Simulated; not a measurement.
Molecular dynamics of Cs6Tl2F11

input.yaml

```yaml
accuracy: low
crystal:
  lattice:
    - [6.928316, 0.0, 0.0]
    - [0.0, 6.928316, 0.0]
    - [0.0, 0.0, 10.440635]
  atoms:
    - { symbol: Cs, position: [0.0, 0.0, 0.5] }
    - { symbol: Cs, position: [0.5, 0.0, 0.25] }
    - { symbol: Cs, position: [0.0, 0.5, 0.25] }
    - { symbol: Tl, position: [0.0, 0.0, 0.0] }
    - { symbol: F, position: [0.0, 0.6891786, 0.0] }
    - { symbol: F, position: [0.0, 0.0, 0.7792125] }
    - { symbol: F, position: [0.6891786, 0.0, 0.0] }
    - { symbol: F, position: [0.0, 0.0, 0.2207875] }
    - { symbol: F, position: [0.0, 0.3108214, 0.0] }
    - { symbol: F, position: [0.3108214, 0.0, 0.0] }
    - { symbol: Cs, position: [0.5, 0.5, 0.0] }
    - { symbol: Cs, position: [0.0, 0.5, 0.75] }
    - { symbol: Cs, position: [0.5, 0.0, 0.75] }
    - { symbol: Tl, position: [0.5, 0.5, 0.5] }
    - { symbol: F, position: [0.5, 0.1891786, 0.5] }
    - { symbol: F, position: [0.1891786, 0.5, 0.5] }
    - { symbol: F, position: [0.5, 0.5, 0.7207875] }
    - { symbol: F, position: [0.5, 0.8108214, 0.5] }
    - { symbol: F, position: [0.8108214, 0.5, 0.5] }
basis:
  ecutwfc: 420.0
kpoints:
  mp_grid: { grid: [1, 1, 1] }
hamiltonian:
  xc: pbe
scf:
  occupations: { method: fermi_dirac, width: 0.05 }
  lower_state_search: "off"
md:
  timestep: 3.0
  n_steps: 260
  ensemble: nve
  temperature: 1400.0
  initial_velocities: maxwell_boltzmann
  seed: 420255
```

Run as:

```bash
$ dft run input.yaml --threads 1 --pin off --max-ram 3072MiB --backend cpu --events-out ev --progress --plain --runs-dir out
```

It starts from an unrelaxed structure (largest force component 0.52 eV/Å).

Output, in part (step lines):

```
md step     0: t =     0.00 fs  T =  1400.0 K  F+E_penalty+E_count = -65816.58277578 eV  E_kin = 3.257352 eV  conserved = -65813.32542381 eV  (21 SCF iters)
md step     1: t =     3.00 fs  T =  1376.0 K  F+E_penalty+E_count = -65816.52614539 eV  E_kin = 3.201433 eV  conserved = -65813.32471285 eV  (15 SCF iters)
md step     2: t =     6.00 fs  T =  1336.9 K  F+E_penalty+E_count = -65816.43426551 eV  E_kin = 3.110484 eV  conserved = -65813.32378192 eV  (15 SCF iters)
md step     3: t =     9.00 fs  T =  1288.8 K  F+E_penalty+E_count = -65816.32151961 eV  E_kin = 2.998711 eV  conserved = -65813.32280874 eV  (13 SCF iters)
md step     4: t =    12.00 fs  T =  1238.4 K  F+E_penalty+E_count = -65816.20322257 eV  E_kin = 2.881257 eV  conserved = -65813.32196564 eV  (14 SCF iters)
md step     5: t =    15.00 fs  T =  1191.2 K  F+E_penalty+E_count = -65816.09283283 eV  E_kin = 2.771429 eV  conserved = -65813.32140366 eV  (9 SCF iters)
md step     6: t =    18.00 fs  T =  1151.2 K  F+E_penalty+E_count = -65815.99959462 eV  E_kin = 2.678407 eV  conserved = -65813.32118779 eV  (7 SCF iters)
md step     7: t =    21.00 fs  T =  1120.1 K  F+E_penalty+E_count = -65815.92748151 eV  E_kin = 2.606222 eV  conserved = -65813.32125927 eV  (7 SCF iters)
[... lines left out ...]
md step   260: t =   780.00 fs  T =  1048.2 K  F+E_penalty+E_count = -65815.76179586 eV  E_kin = 2.438801 eV  conserved = -65813.32299500 eV  (16 SCF iters)
```

The steps, from the saved trajectory:

```
time (fs)  T (K)  potential energy less start (eV)  conserved less start (meV/atom)
      0.0   1400                             0.000                             0.00
     24.0   1098                             0.707                             0.21
     48.0   1030                             0.862                             0.05
     72.0   1090                             0.725                             0.12
     96.0   1541                            -0.327                             0.10
    120.0   1534                            -0.311                             0.06
    144.0   1151                             0.584                             0.19
    168.0   1177                             0.520                             0.04
    192.0    982                             0.976                             0.17
    216.0    982                             0.976                             0.13
    240.0   1089                             0.727                             0.14
    264.0   1470                            -0.166                            -0.19
    288.0   1409                            -0.024                            -0.15
    312.0   1418                            -0.041                             0.12
    336.0   1194                             0.482                             0.15
    360.0   1158                             0.565                             0.13
    384.0   1496                            -0.224                            -0.02
    408.0   1250                             0.355                             0.31
    432.0   1374                             0.057                            -0.17
    456.0   1265                             0.313                             0.00
    480.0   1326                             0.173                             0.00
    504.0   1091                             0.721                             0.15
    528.0   1258                             0.333                             0.11
    552.0   1479                            -0.182                             0.07
    576.0   1621                            -0.514                            -0.01
    600.0   1333                             0.159                             0.23
    624.0   1406                            -0.014                             0.05
    648.0   1228                             0.405                             0.18
    672.0   1442                            -0.104                            -0.33
    696.0   1572                            -0.404                            -0.16
    720.0   1439                            -0.091                             0.04
    744.0    984                             0.973                             0.26
    768.0   1066                             0.778                             0.02
```

All steps were run. The conserved energy stayed within 0.45 meV per atom of its start (net change 0.13 meV per atom), so the integration is sound. A run of 0.78 ps of so small a system gives no equilibrium averages. Limits of this set-up: coarse k mesh, odd electron count without spin, low accuracy level.

Mean squared displacements from the first frame to the last, about the centre of mass: Cs 0.17 Å², Tl 0.36 Å², F 6.96 Å².

Last frame:

```xyz
19
Lattice="6.9283 0.0000 0.0000 0.0000 6.9283 0.0000 0.0000 0.0000 10.4406" Properties=species:S:1:pos:R:3
Cs -0.043 0.039 5.628
Cs 3.670 0.243 2.630
Cs 0.191 3.465 2.458
Tl 0.101 -0.560 0.168
F -2.056 5.454 -0.466
F 0.549 0.623 8.471
F 5.880 1.321 0.327
F 0.661 -0.612 3.072
F 2.123 0.609 0.381
F 0.918 -2.799 -0.677
Cs 3.419 3.362 0.150
Cs -0.302 3.301 7.701
Cs 3.726 0.290 8.424
Tl 3.217 3.923 4.898
F 5.029 3.255 4.348
F 3.571 4.476 2.541
F 2.680 1.859 4.421
F 1.105 4.101 5.284
F 3.473 4.900 6.590
```

Time of the run: 20 min on 1 thread of Arm Neoverse V1 (shared host), peak memory 0.56 GiB.
